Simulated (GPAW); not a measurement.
Runs of GPAW 26.7.0 on TiB4Mo. Symmetry: P6/mmm, No. 191, hexagonal system. Conventional cell: a = 3.053 Å, b = 3.053 Å, c = 6.451 Å, α = 90.00°, β = 90.00°, γ = 120.00°. Around Mo (site symmetry 6/mmm) lie 12 B at 2.42 Å. Around Ti (site symmetry 6/mmm) lie 12 B at 2.36 Å. B (site symmetry 3m) is surrounded by 3 B at 1.76 Å. The cell comes from a database or a generator and needn't be the stable form of this composition.

```tsv
task	level	potentials or basis	U	k mesh	band path	band points	pressure (GPa)	largest force (eV/Å)
band structure	PBEsol	PAW data sets generated in the run's folder for this functional, pw	-	7 × 7 × 3	GMKGALHA,LM,KH	100	-6.8	0.11
band structure	PBEsol+U	PAW data sets generated in the run's folder for this functional, pw	Mo d U = 4 eV	7 × 7 × 3	GMKGALHA,LM,KH	80	-6.8	0.10
band structure	PBEsol+U	PAW data sets generated in the run's folder for this functional, pw	Mo d U = 1 eV	7 × 7 × 3	GMKGALHA,LM,KH	80	-6.8	0.11
band structure	PBEsol+U	PAW data sets generated in the run's folder for this functional, pw	Mo d U = 3 eV	7 × 7 × 3	GMKGALHA,LM,KH	80	-6.8	0.11
band structure	LDA	the program's PAW data sets (release 1.2.1) made for this functional, pw	-	7 × 7 × 3	GMKGALHA,LM,KH	100	(a)	0.11
band structure	r2SCAN	GPAW PAW data sets (gpaw-data 1.2.1), pw	-	7 × 7 × 3	GMKGALHA,LM,KH	100	-2.6	0.09
band structure	PBEsol+U	PAW data sets generated in the run's folder for this functional, pw	Mo d U = 2 eV	7 × 7 × 3	GMKGALHA,LM,KH	80	-6.8	0.11
single point	PBEsol	PAW data sets generated in the run's folder for this functional, pw	-	10 × 10 × 4	-	-	-6.8	0.11
```

Alike in all rows: no spin polarisation; cell as given; cutoff (eV) 800; smearing fermi-dirac 0.05 eV.

**Question.** Fill in the values left out.

**Answer.** (a) -13.1.

Caveats: U without spin polarisation on a metal has little footing (some runs); the U is typed as a test and isn't derived for this compound (some runs); the PAW data sets were made with another functional, which shifts forces and pressure a little (some runs).

Not every run made on this cell is shown here.

Wall times with 6 atoms in the input: PBEsol single point, 45 s; PBEsol+U band structure (4 runs), 1.9 to 2.1 min each; LDA band structure, 2.3 min; PBEsol band structure, 2.4 min; r2SCAN band structure, 6.3 min. They ran on one thread of various Arm Neoverse and Intel Xeon processors. This isn't a like-for-like benchmark. The hosts were shared, so the times are rough.
